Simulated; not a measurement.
# TiSi: symmetry broken, then relaxed and further scans

The task, for TiSi: break the symmetry and see whether a relaxation comes back.

Method: DFT r2SCAN, scalar-relativistic, plane waves, PAW.

2 further runs of the same task are left out: 2 set aside as unsound or not needed.

### Step 1. The starting structure

The structure is orthorhombic, space group Cmmm (No. 65). Conventional cell: a = 3.631 Å, b = 4.155 Å, c = 3.814 Å, α = 90.00°, β = 90.00°, γ = 90.00°. Ti (site symmetry mmm) has 8 Si at 2.63 to 2.82 Å and 4 Ti at 2.76 Å in its first shell of neighbours. Si (site symmetry mmm) has 8 Ti at 2.63 to 2.82 Å and 4 Si at 2.76 Å in its first shell of neighbours.

Coordinates:

```
Ti Si
1.0
     3.63071    0.00000   -3.81355
     3.63071    0.00000    3.81355
    -3.63071   -4.15502    0.00000
Ti Si
4 4
Direct
  0.25000 0.25000 0.50000
  0.25000 0.25000 0.00000
  0.75000 0.75000 0.50000
  0.75000 0.75000 0.00000
  0.75000 0.25000 0.50000
  0.75000 0.25000 0.00000
  0.25000 0.75000 0.50000
  0.25000 0.75000 0.00000
```

It goes back to an entry of the Materials Project, which need not be the stable form.

It is built from the cell relaxed beforehand with the same method (14.38 Å³/atom).

### Step 2. The undisturbed cell

input.yaml reads:

```yaml
crystal:
  lattice:
    - [3.6307050143, 0.0, -3.8135469598]
    - [3.6307050143, 0.0, 3.8135469598]
    - [-3.6307050143, -4.1550216816, 0.0]
  atoms:
    - { symbol: Ti, position: [0.25, 0.25, 0.5] }
    - { symbol: Ti, position: [0.25, 0.25, 0.0] }
    - { symbol: Ti, position: [0.75, 0.75, 0.5] }
    - { symbol: Ti, position: [0.75, 0.75, 0.0] }
    - { symbol: Si, position: [0.75, 0.25, 0.5] }
    - { symbol: Si, position: [0.75, 0.25, 0.0] }
    - { symbol: Si, position: [0.25, 0.75, 0.5] }
    - { symbol: Si, position: [0.25, 0.75, 0.0] }
basis:
  ecutwfc: 500
kpoints:
  mp_grid: { grid: [8, 8, 8] }
hamiltonian:
  xc: r2scan
scf:
  occupations: { method: gaussian, width: 0.15 }
output:
  forces: true
  stress: true
  eigenvalues: true
```

Started as:

```bash
$ dft run input.yaml --threads 2 --pin off --max-ram 5120MiB --backend cpu --events-out ev --progress --plain --runs-dir out
```

Standard output:

```text
Warning: RAYON_NUM_THREADS=2 ignored (pool sized by the plan → 2); use --threads N
Engine: dft, x86_64-unknown-linux-gnu
Pseudopotentials: kind: paw
Pseudopotential: Ti, paw, valence charge 12, recommended cutoff 500 eV (meta_gga), Ti.paw
Pseudopotential: Si, paw, valence charge 4, recommended cutoff 500 eV (meta_gga), Si.paw
Functional definition: r2SCAN
  parameter k0 = 0.174
  parameter k1 = 0.065
  parameter a1 = 4.9479
  exchange = r2scan_x(k0 = k0, k1 = k1, a1 = a1)
  correlation = r2scan_c
Crystal: 8 atoms, lattice volume = 115.060 Å³
Basis set: ecut = 500 eV, 2927 PW (Γ), exchange–correlation on 160×160×180 points (64 copies of the dense FFT grid, shifted against one another)
Bands: 40, of which v1, the nominal top of the filled ones, is band 32 counted from 1 (31 counted from 0)
Symmetry: 32 space group operations
Space group: Cmmm (ITA 65), of the structure as read, at distance tolerance 4.9e-5 Å
k-points: 95 of 512
Non-local potential: Ti, projectors of the file, l = 0: 3, l = 1: 2, l = 2: 3, l = 3: 1
Non-local potential: Si, projectors of the file, l = 0: 2, l = 1: 2, l = 2: 2
PAW form: soft (Blöchl's): semilocal exchange-correlation on the pseudo side does not see the compensation charge
PAW frozen core: Ti, regenerated for the run's functional (the file was generated under x = pbe(κ = 0.804, μ = 0.2195149727645171), c = pbe(β = 0.06672455060314922))
PAW frozen core: Si, regenerated for the run's functional (the file was generated under x = pbe(κ = 0.804, μ = 0.2195149727645171), c = pbe(β = 0.06672455060314922))
PAW one-centre angular grid: Ti, 590 points (default); XC on 160 Gauss nodes
PAW one-centre angular grid: Si, 302 points (default); XC on 160 Gauss nodes
Initial density: superposition of atomic densities (neutral atoms: chi_scale 0, normalization atom), corrected by the library's trained network
Initial wavefunctions: pseudopotential atomic-orbital guess
Functional: x = r2scan, c = r2scan; τ floored in thin density (d = 2e-4 eV/Å³)
SCF iter   1: F=—  HF=-12577.890487 eV  |F-HF|=—  |Δ(HF+E_count)|=         —  Δρ=1.32e-2  dr2=1.82e-1  dr2_τ=9.20e-2  ethr=1.77e-3  ⟨swp⟩=5.7  Hψ=15692  notcnv=0
preconditioner: auto → Kerker (q_TF=auto, 2.474 Å⁻¹)  [metal: Δε(μ)=0.003 eV  Ē_g=5.749 eV  σ=0.150 eV  W_gap=0.01  n_scr=26 (ndim 8)  ℏωp=19.6 eV  f_vac=0.000  D(μ)=4.49/eV (n_scr^D=34)]
SCF iter   2: F=—  HF=-12578.057198 eV  |F-HF|=—  |Δ(HF+E_count)|=   1.67e-1  Δρ=4.40e-3  dr2=1.44e-2  dr2_τ=2.59e-3  ethr=2.84e-4  ⟨swp⟩=2.1  Hψ=7858  notcnv=0  defer=134
SCF iter   3: F=—  HF=-12578.059571 eV  |F-HF|=—  |Δ(HF+E_count)|=   2.37e-3  Δρ=2.50e-3  dr2=5.07e-3  dr2_τ=2.17e-4  ethr=2.24e-5  ⟨swp⟩=1.0  Hψ=3666  notcnv=0  defer=134
SCF iter   4: F=—  HF=-12578.060765 eV  |F-HF|=—  |Δ(HF+E_count)|=   1.19e-3  Δρ=3.48e-4  dr2=1.18e-4  dr2_τ=2.96e-6  ethr=7.92e-6  ⟨swp⟩=2.5  Hψ=5974  notcnv=0  defer=134
SCF iter   5: F=—  HF=-12578.060776 eV  |F-HF|=—  |Δ(HF+E_count)|=   1.12e-5  Δρ=6.77e-5  dr2=5.80e-6  dr2_τ=2.30e-7  ethr=1.84e-7  ⟨swp⟩=2.0  Hψ=5079  notcnv=0  defer=134
SCF iter   6: F=—  HF=-12578.060816 eV  |F-HF|=—  |Δ(HF+E_count)|=   3.97e-5  Δρ=1.58e-5  dr2=3.35e-7  dr2_τ=1.30e-8  ethr=9.05e-9  ⟨swp⟩=2.9  Hψ=7053  notcnv=0  defer=134
SCF iter   7: F=-12578.060816 eV  HF=-12578.060816 eV  |F-HF|=3.76e-9  |Δ(HF+E_count)|=   3.39e-8  Δρ=3.41e-6  dr2=1.13e-8  dr2_τ=8.07e-10  ethr=1.56e-10  ⟨swp⟩=9.4  Hψ=15243  notcnv=0
SCF 1 converged in 7 iterations: F = -12578.060816 eV  dr2 = 1.13e-8
SCF converged after 7 iterations
Free energy (F): -12578.060816 eV
Harris-Foulkes:  -12578.060816 eV  (|F-HF|=3.76e-9)
Internal energy: -12578.008170 eV  (E = F + TS)
E sigma→0 (E₀):  -12578.034493 eV
Entropy (-TS):   -0.052645 eV (-6.581 meV/atom)
Fermi energy:    13.735825 eV
--- Per-component energies (eV) ---
  E_band       = -553.361523
  E_kinetic    = 1271.050570
  E_local      = -3796.026632  (includes V_loc(G=0)·N_el)
  E_nonlocal   = 129.196688
  E_hartree    = 1638.201980
  E_xc         = -586.581708
  E_vxc        = -744.400123  (∫ρ·V_xc dr)
  E_paw        = -6307.437541  (= ΣΔE_a)
  E_vpaw       = -734.962582  (= ΣTr[D̂ρ^β])
  E_aug_tail   = 0.000414  (compensation charges beyond the density's cutoff)
  E_vtau       = 45.374543  (kinetic-family band-sum trace: ∫τ·v_τ [+ j·A + Jᵃ·Aᵃ] dr)
  E_ewald      = -4925.092380
  E_core_change = -1.319561  (= ΣΔE_core)
  E_smearing   = -0.052645  (= −TS)
  E_closure    = -0.000000  (closes the sum)
  Σ components = -12578.060816   (vs F -12578.060816, Δ=0.00e0)
--- Forces (eV/Å), atoms counted from 1 ---
  atom   1  Ti     0.00000000     0.00000000     0.00000000
  atom   2  Ti     0.00000000    -0.00000000     0.00000000
  atom   3  Ti     0.00000000     0.00000000     0.00000000
  atom   4  Ti     0.00000000     0.00000000     0.00000000
  atom   5  Si    -0.00000000     0.00000000    -0.00000000
  atom   6  Si    -0.00000000     0.00000000    -0.00000000
  atom   7  Si     0.00000000    -0.00000000    -0.00000000
  atom   8  Si    -0.00000000    -0.00000000    -0.00000000
  max |Σ_I F_I| component: 3.74e-26 eV/Å
--- Stress (GPa, compression-positive) ---
        0.072749       0.000000      -0.000000
        0.000000       0.066452      -0.000000
       -0.000000      -0.000000      -0.009268
  P = ⅓ Tr σ = 0.0433 GPa (0.433 kbar)
--- Band table (eV; the first three rows and the last of 95) ---
  k-point 0: bands = ["-45.3456", "-45.2610", "-45.2610", "-45.1857", "-20.8276", "-20.8276", "-20.7739", "-20.7166", "-20.6913", "-20.6659", "-20.6659", "-20.5612", "-20.2432", "-20.1447", "-20.1447", "-20.1425", "1.0936", "5.2792", "5.2792", "7.7106", "8.3273", "8.3273", "9.6685", "10.7514", "10.7514", "11.0654", "11.6352", "11.8054", "11.8285", "11.8285", "12.3302", "12.4098", "12.8295", "13.3294", "15.2199", "15.2199", "15.6107", "15.8224", "15.8224", "15.8776"]
  k-point 1: bands = ["-45.3395", "-45.2611", "-45.2611", "-45.1918", "-20.8021", "-20.8021", "-20.7522", "-20.7106", "-20.6747", "-20.6661", "-20.6661", "-20.5670", "-20.2608", "-20.1707", "-20.1707", "-20.1690", "1.2398", "5.1564", "5.1564", "7.0393", "8.6404", "8.6404", "9.9650", "10.3754", "10.3754", "11.1904", "11.6008", "11.8888", "12.2540", "12.2540", "12.3987", "12.6460", "12.9067", "13.4033", "15.2126", "15.2126", "15.5075", "15.6736", "15.6736", "15.8944"]
  k-point 2: bands = ["-45.3223", "-45.2613", "-45.2613", "-45.2092", "-20.7293", "-20.7293", "-20.6936", "-20.6893", "-20.6669", "-20.6669", "-20.6274", "-20.5837", "-20.3106", "-20.2446", "-20.2446", "-20.2433", "1.6727", "4.9142", "4.9142", "5.7749", "9.4325", "9.4325", "9.8494", "9.8494", "10.5153", "11.5174", "11.5382", "12.1218", "12.2570", "12.5700", "12.9121", "12.9121", "13.6183", "13.8100", "15.0283", "15.0283", "15.1877", "15.1877", "15.2224", "15.8650"]
  k-point 94: bands = ["-45.2641", "-45.2641", "-45.2631", "-45.2631", "-20.6746", "-20.6746", "-20.6339", "-20.6339", "-20.5235", "-20.5235", "-20.4698", "-20.4698", "-20.4677", "-20.4677", "-20.4612", "-20.4612", "3.9918", "3.9918", "4.2459", "4.2459", "8.7729", "8.7729", "11.2268", "11.2268", "11.2605", "11.2605", "11.3070", "11.3070", "11.6956", "11.6956", "14.4111", "14.4111", "14.4436", "14.4436", "14.7685", "14.7685", "15.2044", "15.2044", "15.2423", "15.2423"]
```

Run time: 21 s. Hardware: 2 threads of Intel Xeon Platinum 8488C (Sapphire Rapids), shared host; peak memory 0.96 GiB.

The cell is repeated 4 times, 8 atoms in all. The reference gives a free energy of -12578.0608 eV, pressure 0.04 GPa, largest force 0.000 eV/Å and gap on the mesh none (metal).

### Step 3. The disturbance

All atoms moved at random, sigma 0.02 Å a component. Displacements in the unstrained cell, with the mean shift removed:

```
atom  ux (Å)  uy (Å)  uz (Å)
 Ti1  -0.019  -0.007  -0.004
 Ti2  -0.026   0.031   0.001
 Ti3   0.004  -0.026  -0.006
 Ti4  -0.024  -0.023   0.028
 Si5   0.029   0.021  -0.025
 Si6   0.026  -0.011   0.006
 Si7  -0.016   0.033   0.005
 Si8   0.025  -0.018  -0.006
```

### Step 4. Single point of the disturbed structure

input.yaml reads:

```yaml
crystal:
  lattice:
    - [3.6307050143, 0.0, -3.8135469598]
    - [3.6307050143, 0.0, 3.8135469598]
    - [-3.6307050143, -4.1550216816, 0.0]
  atoms:
    - { symbol: Ti, position: [0.2487472239, 0.2477269876, 0.5016994028] }
    - { symbol: Ti, position: [0.2426598492, 0.2429531983, -0.0073597175] }
    - { symbol: Ti, position: [0.7543564838, 0.7528475054, 0.5062021628] }
    - { symbol: Ti, position: [0.7457845943, 0.753053761, 0.0054688927] }
    - { symbol: Si, position: [0.7547359062, 0.2482623361, 0.4949210461] }
    - { symbol: Si, position: [0.7542265441, 0.2557502596, 0.0027349461] }
    - { symbol: Si, position: [0.2431395419, 0.7445128441, 0.4920403116] }
    - { symbol: Si, position: [0.2563498566, 0.754893108, 0.0042929554] }
basis:
  ecutwfc: 500
kpoints:
  mp_grid: { grid: [8, 8, 8] }
hamiltonian:
  xc: r2scan
scf:
  occupations: { method: gaussian, width: 0.15 }
output:
  forces: true
  stress: true
  eigenvalues: true
```

Started as:

```bash
$ dft run input.yaml --threads 2 --pin off --max-ram 5120MiB --backend cpu --events-out ev --progress --plain --runs-dir out
```

Standard output (excerpt; [...] marks lines left out):

```text
Warning: RAYON_NUM_THREADS=2 ignored (pool sized by the plan → 2); use --threads N
[...]
[... 4 set-up lines as earlier in the session ...]
[...]
Crystal: 8 atoms, lattice volume = 115.060 Å³
[...]
  atom   5  Si    -0.27765159    -0.10398561     0.43009045
  atom   6  Si    -0.24639043     0.05017698     0.02535484
  atom   7  Si     0.12216265    -0.04090657    -0.21949796
  atom   8  Si    -0.41010964     0.02981448     0.09839695
[...]
--- Stress (GPa, compression-positive) ---
        0.308737      -0.053147      -0.120424
       -0.053147       0.246199      -0.075309
       -0.120424      -0.075309       0.236375
  P = ⅓ Tr σ = 0.2638 GPa (2.638 kbar)
--- Band table (eV; the first three rows and the last of 260) ---
[...]
```

Run time: 96 s. Hardware: 2 threads of Intel Xeon Platinum 8488C (Sapphire Rapids), shared host; peak memory 1.5 GiB.

[end of part 1 of 3]
